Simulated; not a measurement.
# In2SnTe2: a closer look at a trial structure, part 2 of 3

The task, for In2SnTe2: see whether it has a gap, which orbitals make up the states near it and how charge is shared, tighten the relaxation and test it by its phonons.

DFT PBE, scalar-relativistic, plane waves, PAW.

## (4) A stricter relaxation, on the response runs' mesh and smearing

Input file input.yaml:

```yaml
crystal:
  lattice:
    - [4.473833229, 0.0, 0.0]
    - [-2.2369166145, 3.8744532286, 0.0]
    - [0.0, 0.0, 9.8097849701]
  atoms:
    - { symbol: In, position: [0.6666666667, 0.3333333333, 0.619655906] }
    - { symbol: In, position: [0.3333333333, 0.6666666667, 0.380344094] }
    - { symbol: Sn, position: [0.0, 0.0, 0.0] }
    - { symbol: Te, position: [0.6666666667, 0.3333333333, 0.1910439739] }
    - { symbol: Te, position: [0.3333333333, 0.6666666667, 0.8089560261] }
basis:
  ecutwfc: 420
kpoints:
  mp_grid: { grid: [12, 12, 4] }
hamiltonian:
  xc: pbe
scf:
  occupations: { method: fermi_dirac, width: 0.15 }
output:
  forces: true
  stress: true
  eigenvalues: true
relax:
  adjacent_minimum: "off"
  f_tol: 0.001
  max_steps: 60
  cell: { stress_tol: 0.01 }
```

On the command line:

```bash
dft run input.yaml --threads 1 --pin off --max-ram 2560MiB --backend cpu --events-out ev --progress --plain --runs-dir out
```

What it wrote:

```text
Warning: RAYON_NUM_THREADS=1 ignored (pool sized by the plan → 1); use --threads N
band count auto-derived: 45 (N_el = 72.0; filled up to band 36; 44 by the electrons, moments and atoms)
Engine: dft, x86_64-unknown-linux-gnu
Pseudopotentials: kind: paw
Pseudopotential: In, paw, valence charge 13, recommended cutoff 420 eV (normal), In.paw
Pseudopotential: Sn, paw, valence charge 14, recommended cutoff 420 eV (normal), Sn.paw
Pseudopotential: Te, paw, valence charge 16, recommended cutoff 420 eV (normal), Te.paw
Functional definition: PBE
  parameter kappa = 0.804
  parameter beta = 0.06672455060314922
  exchange = pbe_x(kappa = kappa, mu = beta*pi^2/3)
  correlation = pbe_c(beta = beta)
Crystal: 5 atoms, lattice volume = 170.039 Å³
Basis set: ecut = 420 eV, 3327 PW (Γ), exchange–correlation on 60×60×144 points (8 copies of the dense FFT grid, shifted against one another)
Bands: 45, of which v1, the nominal top of the filled ones, is band 36 counted from 1 (35 counted from 0)
Symmetry: 12 space group operations
Space group: P-3m1 (ITA 164), of the structure as read, at distance tolerance 5.5e-5 Å
k-points: 69 of 576
Non-local potential: In, projectors of the file, l = 0: 2, l = 1: 2, l = 2: 2, l = 3: 2
Non-local potential: Sn, projectors of the file, l = 0: 2, l = 1: 2, l = 2: 2, l = 3: 2
Non-local potential: Te, projectors of the file, l = 0: 2, l = 1: 2, l = 2: 2, l = 3: 2
PAW form: soft (Blöchl's): semilocal exchange-correlation on the pseudo side does not see the compensation charge
PAW one-centre angular grid: In, 590 points (default); XC on 64 Gauss nodes
PAW one-centre angular grid: Sn, 590 points (default); XC on 64 Gauss nodes
PAW one-centre angular grid: Te, 590 points (default); XC on 64 Gauss nodes
Initial density: superposition of atomic densities (neutral atoms: chi_scale 0, normalization atom), corrected by the library's trained network
Initial wavefunctions: pseudopotential atomic-orbital guess
Functional: x = pbe(κ = 0.804, μ = 0.2195149727645171), c = pbe(β = 0.06672455060314922)
SCF iter   1: F=—  HF=-31180.943479 eV  |F-HF|=—  |Δ(HF+E_count)|=         —  Δρ=1.17e-3  dr2=2.64e-3  ethr=1.77e-3  ⟨swp⟩=8.3  Hψ=13290  notcnv=0
preconditioner: auto → LDOS  [metal: Δε(μ)=0.026 eV  Ē_g=12.464 eV  σ=0.150 eV  W_gap=0.04  n_scr=36 (ndim 8)  ℏωp=18.5 eV  f_vac=0.030  D(μ)=1.09/eV (n_scr^D=2)  β→1.0]
SCF iter   2: F=—  HF=-31180.941372 eV  |F-HF|=—  |Δ(HF+E_count)|=   2.11e-3  Δρ=9.15e-4  dr2=1.62e-3  ethr=3.67e-6  ⟨swp⟩=2.6  Hψ=6209  notcnv=0
SCF iter   3: F=—  HF=-31180.940729 eV  |F-HF|=—  |Δ(HF+E_count)|=   6.43e-4  Δρ=2.10e-4  dr2=1.52e-4  ethr=2.25e-6  ⟨swp⟩=2.0  Hψ=5592  notcnv=0
SCF iter   4: F=—  HF=-31180.940729 eV  |F-HF|=—  |Δ(HF+E_count)|=   3.87e-7  Δρ=1.17e-4  dr2=2.58e-5  ethr=2.10e-7  ⟨swp⟩=2.0  Hψ=5597  notcnv=0
SCF iter   5: F=—  HF=-31180.940726 eV  |F-HF|=—  |Δ(HF+E_count)|=   2.29e-6  Δρ=2.77e-5  dr2=1.60e-6  ethr=3.59e-8  ⟨swp⟩=2.0  Hψ=5591  notcnv=0
SCF iter   6: F=—  HF=-31180.940727 eV  |F-HF|=—  |Δ(HF+E_count)|=   3.17e-7  Δρ=8.55e-6  dr2=2.13e-7  ethr=2.23e-9  ⟨swp⟩=2.0  Hψ=5694  notcnv=0
SCF iter   7: F=-31180.940727 eV  HF=-31180.940727 eV  |F-HF|=4.57e-8  |Δ(HF+E_count)|=   1.65e-8  Δρ=3.59e-6  dr2=6.92e-8  ethr=1.39e-10  ⟨swp⟩=6.9  Hψ=12961  notcnv=0
SCF 1 converged in 7 iterations: F = -31180.940727 eV  dr2 = 6.92e-8
relax step   1: F+E_penalty+E_count = -31180.94072656 eV  Δ(F+E_penalty+E_count) = +0.000e0 eV  max|allowed force component| = 2.215e-2 eV/Å  Δτ_max = 0.0000 Å  P = -0.093 GPa  Ω = 170.039 Å³  (7 SCF iters, dr2 threshold 1.00e-7 eV, accepted)
Crystal: 5 atoms, lattice volume = 169.453 Å³
Initial density: handed on by an earlier stage of this run
Initial wavefunctions: those handed on with the density
iter 1 solved again at ethr=7.65e-7 eV; its pass at ethr=3.10e-3 eV (dr2=5.51e-4 eV) is discarded
SCF iter   1: F=—  HF=-31180.941674 eV  |F-HF|=—  |Δ(HF+E_count)|=         —  Δρ=2.36e-4  dr2=4.97e-4  ethr=7.65e-7  ⟨swp⟩=2.5  Hψ=14465  notcnv=0
preconditioner: auto → LDOS  [metal: Δε(μ)=0.079 eV  Ē_g=12.484 eV  σ=0.150 eV  W_gap=0.13  n_scr=36 (ndim 8)  ℏωp=18.5 eV  f_vac=0.031  D(μ)=1.13/eV (n_scr^D=2)  β→1.0]
SCF iter   2: F=—  HF=-31180.941663 eV  |F-HF|=—  |Δ(HF+E_count)|=   1.05e-5  Δρ=2.06e-4  dr2=3.63e-4  ethr=6.90e-7  ⟨swp⟩=2.0  Hψ=4610  notcnv=0
SCF iter   3: F=—  HF=-31180.941603 eV  |F-HF|=—  |Δ(HF+E_count)|=   5.96e-5  Δρ=4.20e-5  dr2=8.52e-6  ethr=5.05e-7  ⟨swp⟩=2.0  Hψ=4560  notcnv=0
SCF iter   4: F=—  HF=-31180.941610 eV  |F-HF|=—  |Δ(HF+E_count)|=   6.79e-6  Δρ=9.10e-6  dr2=2.38e-7  ethr=1.18e-8  ⟨swp⟩=2.0  Hψ=4656  notcnv=0
SCF iter   5: F=-31180.941610 eV  HF=-31180.941610 eV  |F-HF|=5.38e-10  |Δ(HF+E_count)|=   4.11e-8  Δρ=2.39e-6  dr2=1.98e-8  ethr=6.82e-11  ⟨swp⟩=6.9  Hψ=13261  notcnv=0
SCF 2 converged in 5 iterations: F = -31180.941610 eV  dr2 = 1.98e-8
relax step   2: F+E_penalty+E_count = -31180.94161024 eV  Δ(F+E_penalty+E_count) = -8.837e-4 eV  max|allowed force component| = 1.611e-2 eV/Å  Δτ_max = 0.0062 Å  P = -0.053 GPa  Ω = 169.453 Å³  energy of the carried Pulay correction = +1.041e-4 eV  (5 SCF iters, dr2 threshold 4.91e-8 eV, accepted)
Crystal: 5 atoms, lattice volume = 168.645 Å³
Basis set: ecut = 420 eV, 3315 PW (Γ), exchange–correlation on 60×60×144 points (8 copies of the dense FFT grid, shifted against one another)
iter 1 solved again at ethr=1.81e-6 eV; its pass at ethr=3.10e-3 eV (dr2=1.31e-3 eV) is discarded
SCF iter   1: F=—  HF=-31180.942329 eV  |F-HF|=—  |Δ(HF+E_count)|=         —  Δρ=4.43e-4  dr2=1.30e-3  ethr=1.81e-6  ⟨swp⟩=2.1  Hψ=14488  notcnv=0
preconditioner: auto → LDOS  [metal: Δε(μ)=0.099 eV  Ē_g=12.496 eV  σ=0.150 eV  W_gap=0.16  n_scr=36 (ndim 8)  ℏωp=18.5 eV  f_vac=0.029  D(μ)=1.18/eV (n_scr^D=2)  β→1.0]
SCF iter   2: F=—  HF=-31180.942298 eV  |F-HF|=—  |Δ(HF+E_count)|=   3.07e-5  Δρ=3.70e-4  dr2=8.62e-4  ethr=1.81e-6  ⟨swp⟩=2.0  Hψ=4609  notcnv=0
SCF iter   3: F=—  HF=-31180.942134 eV  |F-HF|=—  |Δ(HF+E_count)|=   1.64e-4  Δρ=7.10e-5  dr2=1.88e-5  ethr=1.20e-6  ⟨swp⟩=2.0  Hψ=4561  notcnv=0
SCF iter   4: F=—  HF=-31180.942138 eV  |F-HF|=—  |Δ(HF+E_count)|=   3.63e-6  Δρ=1.31e-5  dr2=4.86e-7  ethr=2.61e-8  ⟨swp⟩=2.0  Hψ=4536  notcnv=0
SCF iter   5: F=—  HF=-31180.942138 eV  |F-HF|=—  |Δ(HF+E_count)|=   2.97e-7  Δρ=3.06e-6  dr2=2.79e-8  ethr=6.75e-10  ⟨swp⟩=2.1  Hψ=5025  notcnv=0
SCF iter   6: F=-31180.942138 eV  HF=-31180.942138 eV  |F-HF|=3.21e-9  |Δ(HF+E_count)|=   1.73e-8  Δρ=1.22e-6  dr2=6.70e-9  ethr=2.25e-11  ⟨swp⟩=6.6  Hψ=12624  notcnv=0
SCF 3 converged in 6 iterations: F = -31180.942138 eV  dr2 = 6.70e-9
relax step   3: F+E_penalty+E_count = -31180.94213834 eV  Δ(F+E_penalty+E_count) = -5.281e-4 eV  max|allowed force component| = 7.371e-3 eV/Å  Δτ_max = 0.0141 Å  P = -0.020 GPa  Ω = 168.645 Å³  energy of the carried Pulay correction = +2.485e-4 eV  (6 SCF iters, dr2 threshold 1.62e-8 eV, accepted)
Crystal: 5 atoms, lattice volume = 168.473 Å³
iter 1 solved again at ethr=2.61e-8 eV; its pass at ethr=3.10e-3 eV (dr2=1.88e-5 eV) is discarded
SCF iter   1: F=—  HF=-31180.942178 eV  |F-HF|=—  |Δ(HF+E_count)|=         —  Δρ=6.75e-5  dr2=1.76e-5  ethr=2.61e-8  ⟨swp⟩=3.0  Hψ=14518  notcnv=0
preconditioner: auto → LDOS  [metal: Δε(μ)=0.099 eV  Ē_g=12.500 eV  σ=0.150 eV  W_gap=0.16  n_scr=36 (ndim 8)  ℏωp=18.5 eV  f_vac=0.029  D(μ)=1.18/eV (n_scr^D=2)  β→1.0]
SCF iter   2: F=—  HF=-31180.942188 eV  |F-HF|=—  |Δ(HF+E_count)|=   9.79e-6  Δρ=5.75e-5  dr2=1.79e-5  ethr=2.45e-8  ⟨swp⟩=2.0  Hψ=5638  notcnv=0
SCF iter   3: F=—  HF=-31180.942180 eV  |F-HF|=—  |Δ(HF+E_count)|=   7.98e-6  Δρ=1.31e-5  dr2=1.17e-6  ethr=2.45e-8  ⟨swp⟩=2.0  Hψ=5591  notcnv=0
SCF iter   4: F=—  HF=-31180.942181 eV  |F-HF|=—  |Δ(HF+E_count)|=   8.05e-7  Δρ=2.21e-6  dr2=1.78e-8  ethr=1.62e-9  ⟨swp⟩=2.0  Hψ=5586  notcnv=0
SCF iter   5: F=-31180.942181 eV  HF=-31180.942181 eV  |F-HF|=3.35e-10  |Δ(HF+E_count)|=   2.76e-9  Δρ=5.73e-7  dr2=1.05e-9  ethr=4.72e-12  ⟨swp⟩=6.4  Hψ=12618  notcnv=0
SCF 4 converged in 5 iterations: F = -31180.942181 eV  dr2 = 1.05e-9
relax step   4: F+E_penalty+E_count = -31180.94218110 eV  Δ(F+E_penalty+E_count) = -4.276e-5 eV  max|allowed force component| = 5.134e-3 eV/Å  Δτ_max = 0.0029 Å  P = +0.017 GPa  Ω = 168.473 Å³  energy of the carried Pulay correction = +2.794e-4 eV  (5 SCF iters, dr2 threshold 3.40e-9 eV, accepted)
Crystal: 5 atoms, lattice volume = 168.573 Å³
iter 1 solved again at ethr=9.03e-9 eV; its pass at ethr=3.10e-3 eV (dr2=6.50e-6 eV) is discarded
SCF iter   1: F=—  HF=-31180.942168 eV  |F-HF|=—  |Δ(HF+E_count)|=         —  Δρ=2.90e-5  dr2=5.85e-6  ethr=9.03e-9  ⟨swp⟩=2.9  Hψ=14254  notcnv=0
preconditioner: auto → LDOS  [metal: Δε(μ)=0.102 eV  Ē_g=12.498 eV  σ=0.150 eV  W_gap=0.17  n_scr=36 (ndim 8)  ℏωp=18.5 eV  f_vac=0.030  D(μ)=1.17/eV (n_scr^D=2)  β→1.0]
SCF iter   2: F=—  HF=-31180.942175 eV  |F-HF|=—  |Δ(HF+E_count)|=   6.13e-6  Δρ=2.56e-5  dr2=5.15e-6  ethr=8.13e-9  ⟨swp⟩=2.0  Hψ=5644  notcnv=0
SCF iter   3: F=—  HF=-31180.942174 eV  |F-HF|=—  |Δ(HF+E_count)|=   8.80e-7  Δρ=4.68e-6  dr2=1.23e-7  ethr=7.16e-9  ⟨swp⟩=2.0  Hψ=5589  notcnv=0
SCF iter   4: F=—  HF=-31180.942174 eV  |F-HF|=—  |Δ(HF+E_count)|=   1.46e-8  Δρ=1.19e-6  dr2=3.94e-9  ethr=1.71e-10  ⟨swp⟩=2.0  Hψ=5597  notcnv=0
SCF iter   5: F=-31180.942174 eV  HF=-31180.942174 eV  |F-HF|=5.09e-11  |Δ(HF+E_count)|=  4.87e-10  Δρ=2.90e-7  dr2=2.69e-10  ethr=2.29e-12  ⟨swp⟩=5.1  Hψ=10503  notcnv=0
SCF 5 converged in 5 iterations: F = -31180.942174 eV  dr2 = 2.69e-10
relax step   5: F+E_penalty+E_count = -31180.94217369 eV  Δ(F+E_penalty+E_count) = +7.411e-6 eV  max|allowed force component| = 1.086e-3 eV/Å  Δτ_max = 0.0010 Å  P = -0.003 GPa  Ω = 168.573 Å³  energy of the carried Pulay correction = +2.613e-4 eV  (5 SCF iters, dr2 threshold 1.65e-9 eV, accepted)
Crystal: 5 atoms, lattice volume = 168.557 Å³
iter 1 solved again at ethr=4.16e-10 eV; its pass at ethr=3.10e-3 eV (dr2=2.99e-7 eV) is discarded
SCF iter   1: F=—  HF=-31180.942171 eV  |F-HF|=—  |Δ(HF+E_count)|=         —  Δρ=8.13e-6  dr2=2.81e-7  ethr=4.16e-10  ⟨swp⟩=2.9  Hψ=14241  notcnv=0
preconditioner: auto → LDOS  [metal: Δε(μ)=0.101 eV  Ē_g=12.498 eV  σ=0.150 eV  W_gap=0.17  n_scr=36 (ndim 8)  ℏωp=18.5 eV  f_vac=0.030  D(μ)=1.17/eV (n_scr^D=2)  β→1.0]
SCF iter   2: F=—  HF=-31180.942177 eV  |F-HF|=—  |Δ(HF+E_count)|=   6.14e-6  Δρ=4.17e-6  dr2=7.45e-8  ethr=3.91e-10  ⟨swp⟩=2.0  Hψ=5308  notcnv=0
SCF iter   3: F=—  HF=-31180.942177 eV  |F-HF|=—  |Δ(HF+E_count)|=   1.81e-8  Δρ=7.15e-7  dr2=1.20e-9  ethr=1.03e-10  ⟨swp⟩=2.0  Hψ=4581  notcnv=0
SCF iter   4: F=—  HF=-31180.942177 eV  |F-HF|=—  |Δ(HF+E_count)|=  9.46e-11  Δρ=3.60e-7  dr2=3.84e-10  ethr=1.67e-12  ⟨swp⟩=2.0  Hψ=4650  notcnv=0
SCF iter   5: F=-31180.942177 eV  HF=-31180.942177 eV  |F-HF|=3.64e-12  |Δ(HF+E_count)|=  8.37e-11  Δρ=5.19e-8  dr2=1.19e-11  ethr=1.00e-12  ⟨swp⟩=3.3  Hψ=10504  notcnv=0
SCF 6 converged in 5 iterations: F = -31180.942177 eV  dr2 = 1.19e-11
relax step   6: F+E_penalty+E_count = -31180.94217711 eV  Δ(F+E_penalty+E_count) = -3.424e-6 eV  max|allowed force component| = 3.851e-4 eV/Å  Δτ_max = 0.0002 Å  P = +0.001 GPa  Ω = 168.557 Å³  energy of the carried Pulay correction = +2.643e-4 eV  (5 SCF iters, dr2 threshold 7.37e-11 eV, accepted)
Initial wavefunctions: pseudopotential atomic-orbital guess (no wavefunctions were taken with the density)
iter 1 solved again at ethr=5.24e-7 eV; its pass at ethr=3.10e-3 eV (dr2=3.77e-4 eV) is discarded
SCF iter   1: F=—  HF=-31180.941896 eV  |F-HF|=—  |Δ(HF+E_count)|=         —  Δρ=1.21e-5  dr2=4.33e-8  ethr=5.24e-7  ⟨swp⟩=3.1  Hψ=21438  notcnv=0
eigensolver tolerance schedule: the retry pair's looser diagonalisation over-reported the residual by 8720.81 of it (diagonalisation noise at an unbounded share of the residual, at the tolerance the schedule requests for it); recorded, not acted on — ethr = c·dr2/N_el stays at c = 1.0e-1
preconditioner: auto → LDOS  [metal: Δε(μ)=0.101 eV  Ē_g=12.498 eV  σ=0.150 eV  W_gap=0.17  n_scr=36 (ndim 8)  ℏωp=18.5 eV  f_vac=0.029  D(μ)=1.17/eV (n_scr^D=2)  β→1.0]
SCF iter   2: F=—  HF=-31180.941907 eV  |F-HF|=—  |Δ(HF+E_count)|=   1.07e-5  Δρ=3.71e-6  dr2=2.34e-8  ethr=6.01e-11  ⟨swp⟩=3.8  Hψ=7662  notcnv=0
SCF iter   3: F=—  HF=-31180.941907 eV  |F-HF|=—  |Δ(HF+E_count)|=   1.03e-8  Δρ=1.34e-6  dr2=2.79e-9  ethr=3.25e-11  ⟨swp⟩=2.0  Hψ=5596  notcnv=0
SCF iter   4: F=—  HF=-31180.941907 eV  |F-HF|=—  |Δ(HF+E_count)|=  9.24e-10  Δρ=2.25e-7  dr2=1.18e-10  ethr=3.88e-12  ⟨swp⟩=2.3  Hψ=5497  notcnv=0
SCF iter   5: F=—  HF=-31180.941907 eV  |F-HF|=—  |Δ(HF+E_count)|=  3.27e-11  Δρ=6.60e-8  dr2=2.87e-11  ethr=1.00e-12  ⟨swp⟩=2.0  Hψ=5597  notcnv=0
SCF iter   6: F=-31180.941907 eV  HF=-31180.941907 eV  |F-HF|=1.09e-11  |Δ(HF+E_count)|=  1.09e-11  Δρ=1.78e-8  dr2=1.70e-12  ethr=1.00e-12  ⟨swp⟩=5.9  Hψ=14437  notcnv=0
SCF 7 converged in 6 iterations: F = -31180.941907 eV  dr2 = 1.70e-12
relax step   7: F+E_penalty+E_count = -31180.94190691 eV  Δ(F+E_penalty+E_count) = +2.702e-4 eV  max|allowed force component| = 3.705e-4 eV/Å  Δτ_max = 0.0000 Å  P = +0.001 GPa  Ω = 168.557 Å³  stress off target by 1.49e-3 GPa  SCF on the basis re-selected at this cell (its energy is not comparable with the rows above)  (6 SCF iters)
basis re-selected at this cell: Δ(F+E_penalty+E_count) = +2.702e-4 eV, ΔP = -0.000 GPa vs the last step (what re-selecting the basis moved, of the pressure what is left beyond the Pulay correction that the steps carried, after the strain that the cell walked since its last selection, with what the two solves' SCF thresholds leave and, on support functions, any second-order correction that the steps lacked; it is no measure of the basis error at this ecutwfc). This SCF's stress stands 1.49e-3 GPa from its target on what of the cell is left free (relax.cell.stress_tol is 1.00e-2 GPa) and its largest allowed force component is 3.71e-4 eV/Å (relax.f_tol is 1.00e-3 eV/Å): within both
SCF converged after 6 iterations
Free energy (F): -31180.941907 eV
Harris-Foulkes:  -31180.941907 eV  (|F-HF|=1.09e-11)
Internal energy: -31180.848005 eV  (E = F + TS)
E sigma→0 (E₀):  -31180.894956 eV
Entropy (-TS):   -0.093902 eV (-18.780 meV/atom)
Fermi energy:    8.104870 eV
--- Per-component energies (eV) ---
  E_band       = -768.842254
  E_kinetic    = 1024.896455
  E_local      = -6260.929540  (includes V_loc(G=0)·N_el)
  E_nonlocal   = 78.775523
  E_hartree    = 3298.119260
  E_xc         = -1062.692991
  E_vxc        = -502.918554  (∫ρ·V_xc dr)
  E_paw        = -21760.207116  (= ΣΔE_a)
  E_vpaw       = -1704.904399  (= ΣTr[D̂ρ^β])
  E_aug_tail   = -0.000310  (compensation charges beyond the density's cutoff)
  E_ewald      = -6498.809286
  E_smearing   = -0.093902  (= −TS)
  E_closure    = -0.000000  (closes the sum)
  Σ components = -31180.941907   (vs F -31180.941907, Δ=0.00e0)
--- Forces (eV/Å), atoms counted from 1 ---
  atom   1  In     0.00000000    -0.00000000    -0.00034353
  atom   2  In    -0.00000000     0.00000000     0.00034353
  atom   3  Sn    -0.00000000     0.00000000     0.00000000
  atom   4  Te     0.00000000    -0.00000000    -0.00037052
  atom   5  Te    -0.00000000     0.00000000     0.00037052
  max |Σ_I F_I| component: 8.10e-18 eV/Å
--- Stress (GPa, compression-positive) ---
        0.000675       0.000000       0.000000
        0.000000       0.000675       0.000000
        0.000000       0.000000       0.001488
  P = ⅓ Tr σ = 0.0009 GPa (0.009 kbar)
--- Band table (eV; the first three rows and the last of 69) ---
  k-point 0: bands = ["-28.7183", "-28.7183", "-28.7183", "-28.7181", "-28.7180", "-28.7180", "-28.7102", "-28.7102", "-28.7101", "-28.7101", "-13.6663", "-13.6663", "-13.6598", "-13.6578", "-13.6578", "-6.5564", "-6.5564", "-6.5270", "-6.5270", "-6.5099", "-6.4596", "-6.4596", "-6.4282", "-6.3903", "-6.3903", "-4.0053", "-3.3554", "0.5589", "2.8599", "3.9103", "6.5123", "6.5123", "6.6717", "6.6717", "7.7105", "7.7194", "9.7464", "9.7464", "10.0531", "10.2393", "10.9005", "10.9005", "12.4233", "12.4233", "13.3701"]
  k-point 1: bands = ["-28.7183", "-28.7183", "-28.7183", "-28.7181", "-28.7180", "-28.7180", "-28.7102", "-28.7102", "-28.7101", "-28.7101", "-13.6663", "-13.6663", "-13.6598", "-13.6578", "-13.6578", "-6.5564", "-6.5564", "-6.5270", "-6.5270", "-6.5099", "-6.4596", "-6.4596", "-6.4281", "-6.3903", "-6.3903", "-3.9903", "-3.3840", "0.7534", "2.2598", "4.5326", "6.4905", "6.4905", "6.7022", "6.7022", "7.0875", "8.2695", "9.4260", "9.6200", "9.6200", "10.9504", "11.1918", "11.1918", "12.2186", "12.2186", "12.8638"]
  k-point 2: bands = ["-28.7183", "-28.7183", "-28.7183", "-28.7181", "-28.7180", "-28.7180", "-28.7102", "-28.7102", "-28.7101", "-28.7101", "-13.6663", "-13.6663", "-13.6598", "-13.6578", "-13.6578", "-6.5564", "-6.5564", "-6.5270", "-6.5270", "-6.5100", "-6.4596", "-6.4596", "-6.4279", "-6.3903", "-6.3903", "-3.9741", "-3.4135", "1.1041", "1.6793", "5.0663", "6.4737", "6.4737", "6.6654", "6.7279", "6.7279", "8.7405", "8.8925", "9.5198", "9.5198", "11.4812", "11.6825", "11.6825", "11.8059", "11.8059", "12.4592"]
  k-point 68: bands = ["-28.7186", "-28.7184", "-28.7184", "-28.7181", "-28.7176", "-28.7176", "-28.7096", "-28.7096", "-28.7096", "-28.7096", "-13.6686", "-13.6686", "-13.6564", "-13.6564", "-13.6548", "-6.5610", "-6.5240", "-6.5240", "-6.5033", "-6.4988", "-6.4988", "-6.4585", "-6.4304", "-6.4304", "-6.4005", "-2.7542", "-2.7542", "0.7359", "2.6938", "2.6938", "4.0919", "5.0427", "5.0427", "5.6638", "5.6638", "6.5184", "7.7597", "10.5914", "10.5914", "11.0740", "11.0740", "11.7214", "11.7994", "13.9199", "13.9199"]
--- Relaxed structure (6 steps of the walk, 6 accepted, 1 SCFs on fresh bases) ---
  F+E_penalty+E_count = -31180.94190691 eV   max|allowed force component| = 3.705e-4 eV/Å   (the final SCF, on the basis selected at the relaxed cell)
  cell:  # Å, volume = 168.5568 Å³
    - [4.451291426536309, 4.976840101789889e-33, -2.118029328016273e-18]
    - [-2.2256457132681544, 3.854931455028317, 1.0590146640081363e-18]
    - [-4.644208043685452e-18, -9.093941133209274e-33, 9.822985460279195]
  atoms:
    - { symbol: In, position: [0.6666666666666666, 0.3333333333333333, 0.6175921694275103] }
    - { symbol: In, position: [0.3333333333333333, 0.6666666666666666, 0.3824078305724897] }
    - { symbol: Sn, position: [-1.081292130422447e-34, 4.598029950150815e-35, 3.702504477821816e-20] }
    - { symbol: Te, position: [0.6666666666666666, 0.3333333333333333, 0.1918233135288344] }
    - { symbol: Te, position: [0.3333333333333333, 0.6666666666666666, 0.8081766864711656] }
```

Run time: 1.9 min. Hardware: 1 thread of Intel Xeon 6975P-C (Granite Rapids), shared host; peak memory 0.75 GiB.

The steps of the relaxation:

| step | energy from step 1 (eV/cell) | largest force component (eV/Å) | pressure (GPa) | volume (Å³) |
| --- | --- | --- | --- | --- |
| 1 | 0.0000 | 0.0221 | -0.09 | 170.04 |
| 2 | -0.0009 | 0.0161 | -0.05 | 169.45 |
| 3 | -0.0014 | 0.0074 | -0.02 | 168.64 |
| 4 | -0.0015 | 0.0051 | 0.02 | 168.47 |
| 5 | -0.0014 | 0.0011 | 0.00 | 168.57 |
| 6 | -0.0014 | 0.0004 | 0.00 | 168.56 |
| 7 | -0.0012 | 0.0004 | 0.00 | 168.56 |

Step 1 is the start. Step 7 repeats the geometry before it on a plane-wave basis chosen anew for that cell, so its energy need not be comparable with the rows above.

|  | before | after | change |
| --- | --- | --- | --- |
| a (Å) | 4.474 | 4.451 | -0.5 % |
| b (Å) | 4.474 | 4.451 | -0.5 % |
| c (Å) | 9.810 | 9.823 | +0.1 % |
| volume (Å³/atom) | 34.01 | 33.71 | -0.9 % |
| shortest distance (Å) | 3.181 | 3.180 | -0.1 % |
| space group (0.01 Å) | P-3m1 | P-3m1 | same |

Forces and stress were held to the start's 12 operations: a distortion of lower symmetry was not tested.

(Continued in part 3 of 3.)
